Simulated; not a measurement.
# FH4N2OTa: single points with varied inputs, part 2 of 2

Gaussian basis; the settings change from run to run.

## Step 7: B3LYP5/x2c-TZVPPall

Set apart from the defaults: the search for lower states set to light.

in.yaml

```yaml
crystal:
  periodic: [false, false, false]
  atoms:
    - {symbol: N, position_ang: [0.435933, 1.352637, -0.961793]}
    - {symbol: Ta, position_ang: [-0.057934, 0.322484, 0.384091]}
    - {symbol: N, position_ang: [0.882765, -1.383978, 0.058373]}
    - {symbol: O, position_ang: [-1.945335, 0.035626, 0.389809]}
    - {symbol: F, position_ang: [0.444744, 1.058586, 2.059254]}
    - {symbol: H, position_ang: [0.700895, 2.034461, -1.651414]}
    - {symbol: H, position_ang: [1.527604, -1.567080, -0.693387]}
    - {symbol: H, position_ang: [0.733862, -2.219418, 0.607282]}
    - {symbol: H, position_ang: [-2.634232, 0.320381, -0.209215]}
basis:
  gaussian: {orbitals: x2c-TZVPPall}
hamiltonian: {xc: {name: B3LYP5}}
scf: {lower_state_search: light}
output: {forces: true}
```

On the command line:

```
$ dft run in.yaml --threads 4 --pin off --events-out ev --progress --plain --max-ram 10444MiB
```

Log, shortened:

```text
Functional definition: B3LYP5
  name "B3LYP5"
  cite "Stephens, Devlin, Chabalowski & Frisch, J. Phys. Chem. 98, 11623 (1994) doi:10.1021/j100096a001"
  cite "Becke, Phys. Rev. A 38, 3098 (1988) doi:10.1103/PhysRevA.38.3098"
  cite "Lee, Yang & Parr, Phys. Rev. B 37, 785 (1988) doi:10.1103/PhysRevB.37.785"
  cite "Vosko, Wilk & Nusair, Can. J. Phys. 58, 1200 (1980) doi:10.1139/p80-159"
[...]
1808 factors; their error is unknown
[...]
mean field -432513.42517815 eV, -15894.5752071679 hartree, gradient 3.2e-5 eV, S^2 0.000000; 0 other end points of the search recorded, 0 dependent functions left out
[...]
reference -432513.42547832 eV, -15894.5752181989 hartree; 54, 54 occupied and 223, 223 virtual orbitals, 1808 factors
Total energy: -432513.42547832 eV, -15894.5752181989 hartree
Relativity: scalar
Atom 0 at     0.435933     1.352637    -0.961793 Å, force     0.040174     0.074985    -0.088897 eV/Å
Atom 1 at    -0.057934     0.322484     0.384091 Å, force     0.001679    -0.041476     0.002313 eV/Å
Atom 2 at     0.882765    -1.383978     0.058373 Å, force    -0.019953     0.018463     0.021906 eV/Å
Atom 3 at    -1.945335     0.035626     0.389809 Å, force     0.001725    -0.032372     0.063316 eV/Å
Atom 4 at     0.444744     1.058586     2.059254 Å, force     0.003303     0.010195     0.051532 eV/Å
Atom 5 at     0.700895     2.034461    -1.651414 Å, force     0.000686     0.017025    -0.004970 eV/Å
Atom 6 at     1.527604    -1.567080    -0.693387 Å, force     0.027571    -0.028906    -0.014874 eV/Å
Atom 7 at     0.733862    -2.219418     0.607282 Å, force     0.006936    -0.037088     0.009322 eV/Å
Atom 8 at    -2.634232     0.320381    -0.209215 Å, force    -0.062121     0.019174    -0.039647 eV/Å
Dipole moment:    -0.130940    -0.309280    -0.376463 e Å
```

Wall time 18 s (4 threads of Arm Neoverse N1, shared host); peak memory 1.2 GiB.

Largest force 0.123 eV/Å, dipole 2.42 D.

## Step 8: PBE/def2-SVPD

Options: atoms shaken by 0.03 Å, D3(BJ) dispersion.

in.yaml

```yaml
crystal:
  periodic: [false, false, false]
  atoms:
    - {symbol: N, position_ang: [0.443025, 1.323220, -0.959786]}
    - {symbol: Ta, position_ang: [-0.067112, 0.284020, 0.409974]}
    - {symbol: N, position_ang: [0.905364, -1.400561, 0.026261]}
    - {symbol: O, position_ang: [-1.908718, 0.017199, 0.400858]}
    - {symbol: F, position_ang: [0.399872, 1.085247, 2.011214]}
    - {symbol: H, position_ang: [0.639522, 1.990716, -1.613597]}
    - {symbol: H, position_ang: [1.510193, -1.589463, -0.692419]}
    - {symbol: H, position_ang: [0.768365, -2.292573, 0.585282]}
    - {symbol: H, position_ang: [-2.629890, 0.384736, -0.199205]}
basis:
  gaussian: {orbitals: def2-SVPD}
hamiltonian: {xc: {name: PBE}, dispersion: d3bj}
```

Same command.

Log:

```text
Functional definition: PBE
  name "PBE"
  cite "Perdew, Burke & Ernzerhof, Phys. Rev. Lett. 77, 3865 (1996) doi:10.1103/PhysRevLett.77.3865"
  parent pbe
  parameter kappa = 0.804
  parameter beta = 0.06672455060314922
  exchange = pbe_x(kappa = kappa, mu = beta*pi^2/3)
  correlation = pbe_c(beta = beta)
1292 factors; their error is unknown
mean field evaluation 1: about -9326.3469 eV, gradient 1.2e2 eV
mean field evaluation 2: about -9129.8051 eV, gradient 2.9e2 eV
mean field evaluation 4: about -9348.4940 eV, gradient 4.8e1 eV
mean field evaluation 8: about -9353.3597 eV, gradient 1.6e0 eV
mean field evaluation 16: about -9353.3063 eV, gradient 1.6e-3 eV
mean field -9353.30632252 eV, -343.7276674538 hartree, gradient 5.2e-5 eV, S^2 0.000000; 0 other end points of the search recorded, 0 dependent functions left out
reference -9353.30637810 eV, -343.7276694965 hartree; 24, 24 occupied and 129, 129 virtual orbitals, 1292 factors
Total energy: -9353.47189994 eV, -343.7337523118 hartree
```

It took 2.4 s on 4 threads of Arm Neoverse N1, shared host.

## Step 9: PBEsol/def2-SVP

Set apart from the defaults: coordinates scaled by 1.05.

in.yaml

```yaml
crystal:
  periodic: [false, false, false]
  atoms:
    - {symbol: N, position_ang: [0.457729, 1.420269, -1.009883]}
    - {symbol: Ta, position_ang: [-0.060831, 0.338609, 0.403295]}
    - {symbol: N, position_ang: [0.926903, -1.453177, 0.061292]}
    - {symbol: O, position_ang: [-2.042602, 0.037407, 0.409300]}
    - {symbol: F, position_ang: [0.466981, 1.111516, 2.162217]}
    - {symbol: H, position_ang: [0.735940, 2.136184, -1.733984]}
    - {symbol: H, position_ang: [1.603984, -1.645434, -0.728057]}
    - {symbol: H, position_ang: [0.770555, -2.330389, 0.637646]}
    - {symbol: H, position_ang: [-2.765943, 0.336400, -0.219676]}
basis:
  gaussian: {orbitals: def2-SVP}
hamiltonian: {xc: {name: PBEsol}}
output: {forces: true}
```

Same command.

Log, shortened:

```text
Functional definition: PBEsol
  name "PBEsol"
  cite "Perdew et al., Phys. Rev. Lett. 100, 136406 (2008) doi:10.1103/PhysRevLett.100.136406"
  cite "Perdew, Burke & Ernzerhof, Phys. Rev. Lett. 77, 3865 (1996) doi:10.1103/PhysRevLett.77.3865"
  parent pbesol
[...]
1171 factors; their error is unknown
[...]
mean field -9323.67135877 eV, -342.6386026235 hartree, gradient 2.8e-5 eV, S^2 0.000000; 0 other end points of the search recorded, 0 dependent functions left out
[...]
reference -9323.67142227 eV, -342.6386049569 hartree; 24, 24 occupied and 84, 84 virtual orbitals, 1171 factors
Total energy: -9323.67142227 eV, -342.6386049569 hartree
Atom 0 at     0.457729     1.420269    -1.009883 Å, force    -0.572346    -1.175745     1.618990 eV/Å
Atom 1 at    -0.060831     0.338609     0.403295 Å, force     0.255263     0.674934    -0.955931 eV/Å
Atom 2 at     0.926903    -1.453177     0.061292 Å, force    -0.384013     0.649238     0.059682 eV/Å
Atom 3 at    -2.042602     0.037407     0.409300 Å, force     1.164452     0.655213    -0.768020 eV/Å
Atom 4 at     0.466981     1.111516     2.162217 Å, force    -0.564352    -0.843591    -1.915897 eV/Å
Atom 5 at     0.735940     2.136184    -1.733984 Å, force    -0.342071    -0.847598     0.910816 eV/Å
Atom 6 at     1.603984    -1.645434    -0.728057 Å, force    -0.811995     0.210350     0.943422 eV/Å
Atom 7 at     0.770555    -2.330389     0.637646 Å, force     0.171774     1.042426    -0.691844 eV/Å
Atom 8 at    -2.765943     0.336400    -0.219676 Å, force     1.083287    -0.365228     0.798781 eV/Å
Dipole moment:    -0.117134    -0.309532    -0.463408 e Å
```

Run time: 1.9 s. Hardware: 4 threads of Arm Neoverse N1, shared host.

Largest force 2.168 eV/Å, dipole 2.74 D.

## Step 10: LC-wPBE/def2-TZVPP

This run has atoms shaken by 0.03 Å.

in.yaml

```yaml
crystal:
  periodic: [false, false, false]
  atoms:
    - {symbol: N, position_ang: [0.399660, 1.340198, -0.945443]}
    - {symbol: Ta, position_ang: [-0.062585, 0.316984, 0.374775]}
    - {symbol: N, position_ang: [0.916316, -1.434655, 0.082622]}
    - {symbol: O, position_ang: [-1.925298, 0.067823, 0.338747]}
    - {symbol: F, position_ang: [0.490412, 1.079563, 2.050210]}
    - {symbol: H, position_ang: [0.733487, 1.990453, -1.680325]}
    - {symbol: H, position_ang: [1.569389, -1.551363, -0.694309]}
    - {symbol: H, position_ang: [0.695160, -2.223249, 0.581503]}
    - {symbol: H, position_ang: [-2.647380, 0.345508, -0.175868]}
basis:
  gaussian: {orbitals: def2-TZVPP}
hamiltonian: {xc: {name: LC-wPBE}}
```

Launched as before.

Log, shortened:

```text
Functional definition: LC-wPBE
  name "LC-wPBE"
  cite "Vydrov & Scuseria, J. Chem. Phys. 125, 234109 (2006) doi:10.1063/1.2409292"
  cite "Heyd & Scuseria, J. Chem. Phys. 120, 7274 (2004) doi:10.1063/1.1668634"
  cite "Ernzerhof & Perdew, J. Chem. Phys. 109, 3313 (1998) doi:10.1063/1.476928"
  cite "Perdew, Burke & Ernzerhof, Phys. Rev. Lett. 77, 3865 (1996) doi:10.1103/PhysRevLett.77.3865"
  parent pbe
[...]
1190 factors; their error is unknown
361 factors; integrals over basis functions are off by at most 2.4e-5 eV
[...]
mean field -9365.79564329 eV, -344.1866415265 hartree, gradient 6.6e-5 eV, S^2 0.000000; 0 other end points of the search recorded, 0 dependent functions left out
reference -9365.79564329 eV, -344.1866415268 hartree; 24, 24 occupied and 212, 212 virtual orbitals, 1190 factors
Total energy: -9365.79564329 eV, -344.1866415268 hartree
```

Wall time 4.1 s (4 threads of Arm Neoverse N1, shared host); peak memory 0.38 GiB.

## Step 11: The runs in one table

```
              level  charge  multiplicity              geometry  functions  energy (eV)   time
    PBE0/def2-TZVPD       0             1  shaken, point charge        233    -9361.321   12 s
    BLYP/def2-mTZVP       0             1               relaxed        129    -9367.270  1.2 s
    wB97X/def2-SVPD       0             1               relaxed        153    -9359.123   10 s
      HF/def2-TZVPD       0             3               relaxed        233    -9309.177   82 s
      HF/def2-TZVPD       0             1                shaken        233    -9310.608  4.7 s
B3LYP5/x2c-TZVPPall       0             1               relaxed        277  -432513.425   18 s
      PBE/def2-SVPD       0             1                shaken        153    -9353.472  2.4 s
    PBEsol/def2-SVP       0             1                scaled        108    -9323.671  1.9 s
 LC-wPBE/def2-TZVPP       0             1                shaken        236    -9365.796  4.1 s
```

## Step 12: Outcome

The summary covers parts 1 to 2.

| quantity | value |
| --- | --- |
| runs | 9 |
| quickest | BLYP/def2-mTZVP, 1.2 s |
| slowest | HF/def2-TZVPD, 82 s |
| spread of total energies, same state and geometry | 423154.3 eV |
| dipole, same state and geometry | 2.41 to 2.47 D |

What this shows: HF/def2-TZVPD took 68 times as long as BLYP/def2-mTZVP. The jobs differ in tasks and options as well as level. Total energies at one charge and spin differ by 423154 eV between levels, so only differences within one level mean anything. Some of these runs are scalar-relativistic and others not, which shifts the totals of all-electron atoms past neon by eV; core potentials, where a basis has them, take the core out of the total altogether. At the PBE0-D4/def2-TZVP geometry and in the same state, runs without warnings or point charges leave forces up to 1.16 eV/Å (BLYP/def2-mTZVP), against 19.7 eV/Å where the atoms were moved. At that geometry and state the dipole changes by 2 % between the lowest and highest value.
